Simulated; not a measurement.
# Sc2Al: tests of the settings, part 3 of 4

Aim, for Sc2Al: relax the cell with several choices of dispersion correction.

DFT PBE, scalar-relativistic, plane waves, PAW for the base; runs at other levels say so in their headings and inputs. Steps at another level of theory say so in their titles or inputs.

### 5 Relaxation, dispersion correction: D4

Input file input.yaml:

```yaml
crystal:
  lattice:
    - [4.8926114005, 0.0, 0.0]
    - [-2.4463057002, 4.2371257637, 0.0]
    - [0.0, 0.0, 6.16142057]
  atoms:
    - { symbol: Sc, position: [0.0, 0.0, 0.0] }
    - { symbol: Sc, position: [0.0, 0.0, 0.5] }
    - { symbol: Sc, position: [0.3333333333, 0.6666666667, 0.75] }
    - { symbol: Sc, position: [0.6666666667, 0.3333333333, 0.25] }
    - { symbol: Al, position: [0.3333333333, 0.6666666667, 0.25] }
    - { symbol: Al, position: [0.6666666667, 0.3333333333, 0.75] }
basis:
  ecutwfc: 420
kpoints:
  mp_grid: { grid: [12, 12, 6] }
hamiltonian:
  xc: pbe
  dispersion: d4
scf:
  occupations: { method: gaussian, width: 0.1 }
output:
  forces: true
  stress: true
  eigenvalues: true
relax:
  adjacent_minimum: "off"
  f_tol: 0.01
  max_steps: 60
  cell: { stress_tol: 0.05 }
```

Launch:

```
> dft run input.yaml --threads 1 --pin off --max-ram 2560MiB --backend cpu --events-out ev --progress --plain --runs-dir out
```

The program printed:

```text
Warning: RAYON_NUM_THREADS=1 ignored (pool sized by the plan → 1); use --threads N
Engine: dft, aarch64-unknown-linux-gnu
Pseudopotentials: kind: paw
Pseudopotential: Sc, paw, valence charge 11, recommended cutoff 420 eV (normal), Sc.paw
Pseudopotential: Al, paw, valence charge 3, recommended cutoff 420 eV (normal), Al.paw
Functional definition: PBE
  parameter kappa = 0.804
  parameter beta = 0.06672455060314922
  exchange = pbe_x(kappa = kappa, mu = beta*pi^2/3)
  correlation = pbe_c(beta = beta)
Crystal: 6 atoms, lattice volume = 127.730 Å³
Basis set: ecut = 420 eV, 2463 PW (Γ), exchange–correlation on 72×72×90 points (8 copies of the dense FFT grid, shifted against one another)
Bands: 31, of which v1, the nominal top of the filled ones, is band 25 counted from 1 (24 counted from 0)
Symmetry: 24 space group operations
Space group: P63/mmc (ITA 194), of the structure as read, at distance tolerance 5.0e-5 Å
k-points: 76 of 864
Non-local potential: Sc, projectors of the file, l = 0: 3, l = 1: 2, l = 2: 3, l = 3: 1
Non-local potential: Al, projectors of the file, l = 0: 2, l = 1: 2, l = 2: 1
PAW form: soft (Blöchl's): semilocal exchange-correlation on the pseudo side does not see the compensation charge
PAW one-centre angular grid: Sc, 590 points (default); XC on 64 Gauss nodes
PAW one-centre angular grid: Al, 110 points (default); XC on 64 Gauss nodes
Initial density: superposition of atomic densities (neutral atoms: chi_scale 0, normalization atom), corrected by the library's trained network
Initial wavefunctions: pseudopotential atomic-orbital guess
Functional: x = pbe(κ = 0.804, μ = 0.2195149727645171), c = pbe(β = 0.06672455060314922)
SCF iter   1: F=—  HF=-9622.129536 eV  |F-HF|=—  |Δ(HF+E_count)|=         —  Δρ=3.64e-3  dr2=2.86e-2  ethr=1.77e-3  ⟨swp⟩=5.8  Hψ=10185  notcnv=0
preconditioner: auto → Kerker (q_TF=auto, 2.333 Å⁻¹)  [metal: Δε(μ)=0.014 eV  Ē_g=3.208 eV  σ=0.100 eV  W_gap=0.08  n_scr=22 (ndim 8)  ℏωp=13.9 eV  f_vac=0.000  D(μ)=7.34/eV (n_scr^D=72)]
SCF iter   2: F=—  HF=-9622.124470 eV  |F-HF|=—  |Δ(HF+E_count)|=   5.07e-3  Δρ=1.71e-3  dr2=5.53e-3  ethr=5.72e-5  ⟨swp⟩=1.6  Hψ=3107  notcnv=0
SCF iter   3: F=—  HF=-9622.123710 eV  |F-HF|=—  |Δ(HF+E_count)|=   7.60e-4  Δρ=3.93e-4  dr2=1.57e-4  ethr=1.11e-5  ⟨swp⟩=2.0  Hψ=2889  notcnv=0
SCF iter   4: F=—  HF=-9622.123743 eV  |F-HF|=—  |Δ(HF+E_count)|=   3.24e-5  Δρ=6.92e-5  dr2=4.63e-6  ethr=3.14e-7  ⟨swp⟩=2.0  Hψ=2900  notcnv=0
SCF iter   5: F=—  HF=-9622.123774 eV  |F-HF|=—  |Δ(HF+E_count)|=   3.18e-5  Δρ=1.19e-5  dr2=1.89e-7  ethr=9.25e-9  ⟨swp⟩=1.8  Hψ=2750  notcnv=0
SCF iter   6: F=-9622.123774 eV  HF=-9622.123774 eV  |F-HF|=8.08e-9  |Δ(HF+E_count)|=   1.90e-8  Δρ=2.98e-6  dr2=1.22e-8  ethr=2.00e-10  ⟨swp⟩=6.6  Hψ=8510  notcnv=0
SCF 1 converged in 6 iterations: F = -9622.123774 eV  dr2 = 1.22e-8
relax step   1: F+E_penalty+E_count = -9622.12377442 eV  Δ(F+E_penalty+E_count) = +0.000e0 eV  max|allowed force component| = 1.118e-17 eV/Å  Δτ_max = 0.0000 Å  P = -1.990 GPa  Ω = 127.730 Å³  (6 SCF iters, dr2 threshold 1.00e-7 eV, accepted)
Crystal: 6 atoms, lattice volume = 121.725 Å³
Basis set: ecut = 420 eV, 2337 PW (Γ), exchange–correlation on 72×72×90 points (8 copies of the dense FFT grid, shifted against one another)
Initial density: handed on by an earlier stage of this run
Initial wavefunctions: those handed on with the density
iter 1 solved again at ethr=1.76e-6 eV; its pass at ethr=3.10e-3 eV (dr2=8.81e-4 eV) is discarded
SCF iter   1: F=—  HF=-9622.136928 eV  |F-HF|=—  |Δ(HF+E_count)|=         —  Δρ=8.98e-4  dr2=9.26e-4  ethr=1.76e-6  ⟨swp⟩=2.5  Hψ=13764  notcnv=0
preconditioner: auto → Kerker (q_TF=auto, 2.352 Å⁻¹)  [metal: Δε(μ)=0.006 eV  Ē_g=3.265 eV  σ=0.100 eV  W_gap=0.03  n_scr=22 (ndim 8)  ℏωp=14.3 eV  f_vac=0.000  D(μ)=7.16/eV (n_scr^D=72)]
SCF iter   2: F=—  HF=-9622.136633 eV  |F-HF|=—  |Δ(HF+E_count)|=   2.95e-4  Δρ=5.71e-4  dr2=3.76e-4  ethr=1.76e-6  ⟨swp⟩=1.9  Hψ=2574  notcnv=0
SCF iter   3: F=—  HF=-9622.136562 eV  |F-HF|=—  |Δ(HF+E_count)|=   7.08e-5  Δρ=1.27e-4  dr2=2.01e-5  ethr=7.51e-7  ⟨swp⟩=2.0  Hψ=2693  notcnv=0
SCF iter   4: F=—  HF=-9622.136558 eV  |F-HF|=—  |Δ(HF+E_count)|=   4.05e-6  Δρ=2.53e-5  dr2=7.33e-7  ethr=4.02e-8  ⟨swp⟩=2.4  Hψ=2933  notcnv=0
iter 5 did not close the SCF: its close was put off for the readings that it lacked (scf_convergence_deferred on its scf_iter line)
SCF iter   5: F=-9622.136558 eV  HF=-9622.136558 eV  |F-HF|=3.39e-8  |Δ(HF+E_count)|=   1.42e-7  Δρ=5.59e-6  dr2=5.16e-8  ethr=1.47e-9  ⟨swp⟩=2.8  Hψ=4071  notcnv=0
SCF iter   6: F=-9622.136558 eV  HF=-9622.136558 eV  |F-HF|=6.31e-10  |Δ(HF+E_count)|=   9.93e-9  Δρ=1.00e-6  dr2=1.36e-9  ethr=1.03e-10  ⟨swp⟩=1.6  Hψ=7212  notcnv=0
SCF 2 converged in 6 iterations: F = -9622.136558 eV  dr2 = 1.36e-9
relax step   2: F+E_penalty+E_count = -9622.13655794 eV  Δ(F+E_penalty+E_count) = -1.278e-2 eV  max|allowed force component| = 6.168e-18 eV/Å  Δτ_max = 0.0000 Å  P = +1.490 GPa  Ω = 121.725 Å³  energy of the carried Pulay correction = +1.315e-3 eV  (6 SCF iters, dr2 threshold 6.00e-7 eV, accepted)
Crystal: 6 atoms, lattice volume = 124.240 Å³
Basis set: ecut = 420 eV, 2391 PW (Γ), exchange–correlation on 72×72×90 points (8 copies of the dense FFT grid, shifted against one another)
iter 1 solved again at ethr=4.45e-7 eV; its pass at ethr=3.10e-3 eV (dr2=2.23e-4 eV) is discarded
SCF iter   1: F=—  HF=-9622.147519 eV  |F-HF|=—  |Δ(HF+E_count)|=         —  Δρ=4.13e-4  dr2=2.11e-4  ethr=4.45e-7  ⟨swp⟩=2.3  Hψ=13680  notcnv=0
preconditioner: auto → Kerker (q_TF=auto, 2.344 Å⁻¹)  [metal: Δε(μ)=0.004 eV  Ē_g=3.231 eV  σ=0.100 eV  W_gap=0.02  n_scr=22 (ndim 8)  ℏωp=14.1 eV  f_vac=0.000  D(μ)=7.33/eV (n_scr^D=72)]
SCF iter   2: F=—  HF=-9622.147487 eV  |F-HF|=—  |Δ(HF+E_count)|=   3.21e-5  Δρ=2.61e-4  dr2=8.65e-5  ethr=4.22e-7  ⟨swp⟩=1.2  Hψ=2398  notcnv=0
SCF iter   3: F=—  HF=-9622.147464 eV  |F-HF|=—  |Δ(HF+E_count)|=   2.29e-5  Δρ=5.70e-5  dr2=4.44e-6  ethr=1.73e-7  ⟨swp⟩=2.2  Hψ=3093  notcnv=0
iter 4 did not close the SCF: its close was put off for the readings that it lacked (scf_convergence_deferred on its scf_iter line)
SCF iter   4: F=-9622.147463 eV  HF=-9622.147463 eV  |F-HF|=7.07e-8  |Δ(HF+E_count)|=   1.01e-6  Δρ=1.34e-5  dr2=2.31e-7  ethr=8.89e-9  ⟨swp⟩=2.0  Hψ=3023  notcnv=0
iter 5 did not close the SCF: its close was put off for the readings that it lacked (scf_convergence_deferred on its scf_iter line)
SCF iter   5: F=-9622.147463 eV  HF=-9622.147463 eV  |F-HF|=7.68e-9  |Δ(HF+E_count)|=   5.12e-8  Δρ=2.89e-6  dr2=1.29e-8  ethr=4.62e-10  ⟨swp⟩=2.5  Hψ=3547  notcnv=0
SCF iter   6: F=-9622.147463 eV  HF=-9622.147463 eV  |F-HF|=1.06e-10  |Δ(HF+E_count)|=   2.15e-9  Δρ=4.93e-7  dr2=3.23e-10  ethr=2.59e-11  ⟨swp⟩=1.1  Hψ=6642  notcnv=0
SCF 3 converged in 6 iterations: F = -9622.147463 eV  dr2 = 3.23e-10
relax step   3: F+E_penalty+E_count = -9622.14746283 eV  Δ(F+E_penalty+E_count) = -1.090e-2 eV  max|allowed force component| = 8.577e-18 eV/Å  Δτ_max = 0.0000 Å  P = -0.057 GPa  Ω = 124.240 Å³  energy of the carried Pulay correction = +7.570e-4 eV  (6 SCF iters, dr2 threshold 6.00e-7 eV, accepted)
Crystal: 6 atoms, lattice volume = 124.145 Å³
iter 1 solved again at ethr=5.96e-10 eV; its pass at ethr=3.10e-3 eV (dr2=2.98e-7 eV) is discarded
SCF iter   1: F=—  HF=-9622.147475 eV  |F-HF|=—  |Δ(HF+E_count)|=         —  Δρ=1.64e-5  dr2=3.51e-7  ethr=5.96e-10  ⟨swp⟩=2.7  Hψ=12532  notcnv=0
preconditioner: auto → Kerker (q_TF=auto, 2.345 Å⁻¹)  [metal: Δε(μ)=0.002 eV  Ē_g=3.234 eV  σ=0.100 eV  W_gap=0.01  n_scr=22 (ndim 8)  ℏωp=14.1 eV  f_vac=0.000  D(μ)=7.32/eV (n_scr^D=72)]
SCF iter   2: F=—  HF=-9622.147502 eV  |F-HF|=—  |Δ(HF+E_count)|=   2.70e-5  Δρ=1.02e-5  dr2=1.39e-7  ethr=5.96e-10  ⟨swp⟩=2.1  Hψ=2736  notcnv=0
iter 3 did not close the SCF: its close was put off for the readings that it lacked (scf_convergence_deferred on its scf_iter line)
SCF iter   3: F=-9622.147502 eV  HF=-9622.147502 eV  |F-HF|=2.29e-9  |Δ(HF+E_count)|=   3.88e-8  Δρ=2.11e-6  dr2=6.31e-9  ethr=2.79e-10  ⟨swp⟩=2.1  Hψ=3057  notcnv=0
iter 4 did not close the SCF: its close was put off for the readings that it lacked (scf_convergence_deferred on its scf_iter line)
SCF iter   4: F=-9622.147502 eV  HF=-9622.147502 eV  |F-HF|=8.91e-11  |Δ(HF+E_count)|=   1.58e-9  Δρ=4.45e-7  dr2=2.56e-10  ethr=1.26e-11  ⟨swp⟩=2.0  Hψ=3026  notcnv=0
iter 5 did not close the SCF: its close was put off for the readings that it lacked (scf_convergence_deferred on its scf_iter line)
SCF iter   5: F=-9622.147502 eV  HF=-9622.147502 eV  |F-HF|=7.28e-12  |Δ(HF+E_count)|=  5.82e-11  Δρ=1.04e-7  dr2=1.54e-11  ethr=1.00e-12  ⟨swp⟩=2.2  Hψ=2834  notcnv=0
SCF iter   6: F=-9622.147502 eV  HF=-9622.147502 eV  |F-HF|=0.00e0  |Δ(HF+E_count)|=    0.00e0  Δρ=2.13e-8  dr2=4.50e-13  ethr=1.00e-12  ⟨swp⟩=1.1  Hψ=5024  notcnv=0
SCF 4 converged in 6 iterations: F = -9622.147502 eV  dr2 = 4.50e-13
relax step   4: F+E_penalty+E_count = -9622.14750195 eV  Δ(F+E_penalty+E_count) = -3.912e-5 eV  max|allowed force component| = 1.079e-17 eV/Å  Δτ_max = 0.0000 Å  P = -0.002 GPa  Ω = 124.145 Å³  energy of the carried Pulay correction = +7.777e-4 eV  (6 SCF iters, dr2 threshold 1.26e-8 eV, accepted)
Initial wavefunctions: pseudopotential atomic-orbital guess (no wavefunctions were taken with the density)
iter 1 solved again at ethr=6.92e-8 eV; its pass at ethr=3.10e-3 eV (dr2=3.46e-5 eV) is discarded
SCF iter   1: F=—  HF=-9622.146744 eV  |F-HF|=—  |Δ(HF+E_count)|=         —  Δρ=3.96e-5  dr2=2.54e-7  ethr=6.92e-8  ⟨swp⟩=3.3  Hψ=15823  notcnv=0
preconditioner: auto → Kerker (q_TF=auto, 2.345 Å⁻¹)  [metal: Δε(μ)=0.003 eV  Ē_g=3.233 eV  σ=0.100 eV  W_gap=0.01  n_scr=22 (ndim 8)  ℏωp=14.1 eV  f_vac=0.000  D(μ)=7.32/eV (n_scr^D=72)]
SCF iter   2: F=—  HF=-9622.146771 eV  |F-HF|=—  |Δ(HF+E_count)|=   2.67e-5  Δρ=2.08e-5  dr2=7.02e-8  ethr=5.09e-10  ⟨swp⟩=3.0  Hψ=4530  notcnv=0
SCF iter   3: F=—  HF=-9622.146771 eV  |F-HF|=—  |Δ(HF+E_count)|=   1.36e-7  Δρ=2.29e-6  dr2=9.71e-10  ethr=1.40e-10  ⟨swp⟩=2.0  Hψ=4275  notcnv=0
iter 4 did not close the SCF: its close was put off for the readings that it lacked (scf_convergence_deferred on its scf_iter line)
SCF iter   4: F=-9622.146771 eV  HF=-9622.146771 eV  |F-HF|=2.55e-11  |Δ(HF+E_count)|=   1.41e-9  Δρ=1.77e-7  dr2=2.84e-11  ethr=1.94e-12  ⟨swp⟩=3.0  Hψ=4656  notcnv=0
iter 5 did not close the SCF: its close was put off for the readings that it lacked (scf_convergence_deferred on its scf_iter line)
SCF iter   5: F=-9622.146771 eV  HF=-9622.146771 eV  |F-HF|=1.82e-12  |Δ(HF+E_count)|=  3.09e-11  Δρ=3.85e-8  dr2=2.10e-12  ethr=1.00e-12  ⟨swp⟩=1.0  Hψ=2356  notcnv=0
iter 6 did not close the SCF: its close was put off for the readings that it lacked (scf_convergence_deferred on its scf_iter line)
SCF iter   6: F=-9622.146771 eV  HF=-9622.146771 eV  |F-HF|=0.00e0  |Δ(HF+E_count)|=  1.82e-12  Δρ=1.11e-8  dr2=2.12e-13  ethr=1.00e-12  ⟨swp⟩=1.0  Hψ=2356  notcnv=0
iter 7 did not close the SCF: its close was put off for the readings that it lacked (scf_convergence_deferred on its scf_iter line)
SCF iter   7: F=-9622.146771 eV  HF=-9622.146771 eV  |F-HF|=3.64e-12  |Δ(HF+E_count)|=    0.00e0  Δρ=2.19e-9  dr2=6.57e-15  ethr=1.00e-12  ⟨swp⟩=1.0  Hψ=2356  notcnv=0
SCF iter   8: F=-9622.146771 eV  HF=-9622.146771 eV  |F-HF|=0.00e0  |Δ(HF+E_count)|=    0.00e0  Δρ=3.95e-10  dr2=2.15e-16  ethr=1.00e-12  ⟨swp⟩=1.1  Hψ=5071  notcnv=0
SCF 5 converged in 8 iterations: F = -9622.146771 eV  dr2 = 2.15e-16
relax step   5: F+E_penalty+E_count = -9622.14677066 eV  Δ(F+E_penalty+E_count) = +7.313e-4 eV  max|allowed force component| = 9.445e-18 eV/Å  Δτ_max = 0.0000 Å  P = -0.005 GPa  Ω = 124.145 Å³  stress off target by 6.63e-3 GPa  SCF on the basis re-selected at this cell (its energy is not comparable with the rows above)  (8 SCF iters)
basis re-selected at this cell: Δ(F+E_penalty+E_count) = +7.313e-4 eV, ΔP = -0.004 GPa vs the last step (what re-selecting the basis moved, of the pressure what is left beyond the Pulay correction that the steps carried, after the strain that the cell walked since its last selection, with what the two solves' SCF thresholds leave and, on support functions, any second-order correction that the steps lacked; it is no measure of the basis error at this ecutwfc). This SCF's stress stands 6.63e-3 GPa from its target on what of the cell is left free (relax.cell.stress_tol is 5.00e-2 GPa) and its largest allowed force component is 9.44e-18 eV/Å (relax.f_tol is 1.00e-2 eV/Å): within both
SCF converged after 8 iterations
Free energy (F): -9622.146771 eV
Harris-Foulkes:  -9622.146771 eV  (|F-HF|=0.00e0)
Internal energy: -9622.110180 eV  (E = F + TS)
E sigma→0 (E₀):  -9622.128475 eV
Entropy (-TS):   -0.036591 eV (-6.098 meV/atom)
Fermi energy:    9.451553 eV
--- Per-component energies (eV) ---
  E_band       = -637.005351
  E_kinetic    = 1091.143513
  E_local      = -3575.570591  (includes V_loc(G=0)·N_el)
  E_nonlocal   = 353.532525
  E_hartree    = 1271.023837
  E_xc         = -497.811472
  E_vxc        = -575.882259  (∫ρ·V_xc dr)
  E_paw        = -4757.386271  (= ΣΔE_a)
  E_vpaw       = -472.276250  (= ΣTr[D̂ρ^β])
  E_aug_tail   = 0.000037  (compensation charges beyond the density's cutoff)
  E_ewald      = -3505.235388
  E_disp       = -1.806370  (pairwise vdW)
  E_smearing   = -0.036591  (= −TS)
  E_closure    = 0.000000  (closes the sum)
  Σ components = -9622.146771   (vs F -9622.146771, Δ=0.00e0)
--- Forces (eV/Å), atoms counted from 1 ---
  atom   1  Sc     0.00000000     0.00000000     0.00000000
  atom   2  Sc     0.00000000     0.00000000     0.00000000
  atom   3  Sc    -0.00000000     0.00000000     0.00000000
  atom   4  Sc     0.00000000    -0.00000000     0.00000000
  atom   5  Al     0.00000000    -0.00000000     0.00000000
  atom   6  Al    -0.00000000     0.00000000     0.00000000
  max |Σ_I F_I| component: 1.73e-18 eV/Å
--- Stress (GPa, compression-positive) ---
       -0.004914      -0.000000       0.000000
       -0.000000      -0.004914       0.000000
        0.000000       0.000000      -0.006633
  P = ⅓ Tr σ = -0.0055 GPa (-0.055 kbar)
--- Band table (eV; the first three rows and the last of 76) ---
  k-point 0: bands = ["-39.9984", "-39.9335", "-39.9140", "-39.8969", "-18.7839", "-18.7364", "-18.7364", "-18.6016", "-18.6016", "-18.5837", "-18.5837", "-18.5460", "-18.5362", "-18.4839", "-18.4839", "-18.3634", "2.2517", "5.0691", "6.6964", "7.6089", "7.6089", "8.7678", "8.7766", "8.7766", "9.0534", "9.0534", "9.3939", "9.3939", "11.3637", "11.4951", "11.4951"]
  k-point 1: bands = ["-39.9949", "-39.9407", "-39.9101", "-39.8973", "-18.7587", "-18.7308", "-18.7308", "-18.6268", "-18.6268", "-18.5608", "-18.5608", "-18.5432", "-18.5403", "-18.4872", "-18.4872", "-18.3889", "2.3722", "4.6826", "7.0426", "7.6444", "7.6444", "8.5171", "8.5171", "8.8300", "9.2852", "9.2852", "9.4220", "9.4220", "11.3441", "11.4692", "11.5853"]
  k-point 2: bands = ["-39.9850", "-39.9549", "-39.9046", "-39.8985", "-18.7145", "-18.7145", "-18.6909", "-18.6594", "-18.6594", "-18.5563", "-18.5347", "-18.5347", "-18.5339", "-18.4971", "-18.4971", "-18.4534", "2.7237", "3.9690", "7.6935", "7.7522", "7.7522", "8.1951", "8.1951", "8.8201", "9.4918", "9.4918", "9.4974", "9.4974", "10.8518", "11.4123", "11.8342"]
  k-point 75: bands = ["-39.9562", "-39.9562", "-39.9151", "-39.9151", "-18.7523", "-18.7523", "-18.6867", "-18.6867", "-18.6104", "-18.6104", "-18.5471", "-18.5471", "-18.4977", "-18.4977", "-18.4393", "-18.4393", "4.7067", "4.7067", "6.4948", "6.4948", "7.0226", "7.0226", "8.8360", "8.8360", "9.7968", "9.7968", "10.0854", "10.0854", "10.5885", "10.5885", "11.0247"]
--- Relaxed structure (4 steps of the walk, 4 accepted, 1 SCFs on fresh bases) ---
  F+E_penalty+E_count = -9622.14677066 eV   max|allowed force component| = 9.445e-18 eV/Å   (the final SCF, on the basis selected at the relaxed cell)
  cell:  # Å, volume = 124.1450 Å³
    - [4.8520547725615115, -2.862805882960512e-11, 3.1184035365073726e-35]
    - [-2.4260273862559627, 4.20200269360611, -1.101136015457572e-34]
    - [1.3079885131771633e-50, -1.3744865354615642e-34, 6.089019636553942]
  atoms:
    - { symbol: Sc, position: [9.837668121390055e-35, 6.058518978693126e-35, 1.4988019110829183e-35] }
    - { symbol: Sc, position: [-1.1458529402789358e-34, 5.987497590325783e-35, 0.49999999999999994] }
    - { symbol: Sc, position: [0.3333333333333333, 0.6666666666666665, 0.75] }
    - { symbol: Sc, position: [0.6666666666666666, 0.3333333333333333, 0.24999999999999997] }
    - { symbol: Al, position: [0.3333333333333333, 0.6666666666666665, 0.24999999999999997] }
    - { symbol: Al, position: [0.6666666666666666, 0.3333333333333333, 0.75] }
```

Run time: 95 s. Hardware: 1 thread of Arm Neoverse V1, shared host; peak memory 0.53 GiB.

The steps of the relaxation:

```
step  energy from step 1 (eV/cell)  largest force component (eV/Å)  pressure (GPa)  volume (Å³)
   1                        0.0000                          0.0000           -1.99       127.73
   2                       -0.0128                          0.0000            1.49       121.72
   3                       -0.0237                          0.0000           -0.06       124.24
   4                       -0.0237                          0.0000            0.00       124.15
   5                       -0.0230                          0.0000           -0.01       124.15
```

Step 1 is the start. Step 5 repeats the geometry before it on a plane-wave basis chosen anew for that cell, so its energy need not be comparable with the rows above.

|  | before | after | change |
| --- | --- | --- | --- |
| a (Å) | 4.893 | 4.852 | -0.8 % |
| b (Å) | 4.893 | 4.852 | -0.8 % |
| c (Å) | 6.161 | 6.089 | -1.2 % |
| volume (Å³/atom) | 21.29 | 20.69 | -2.8 % |
| shortest distance (Å) | 2.825 | 2.801 | -0.8 % |
| space group (0.01 Å) | P6_3/mmc | P6_3/mmc | same |

Forces and stress were held to the start's 24 operations: a distortion of lower symmetry was not tested.

This run gives -1603.6881 eV/atom at zero smearing, volume 20.69 Å³/atom and no gap on the mesh.

[end of part 3 of 4]
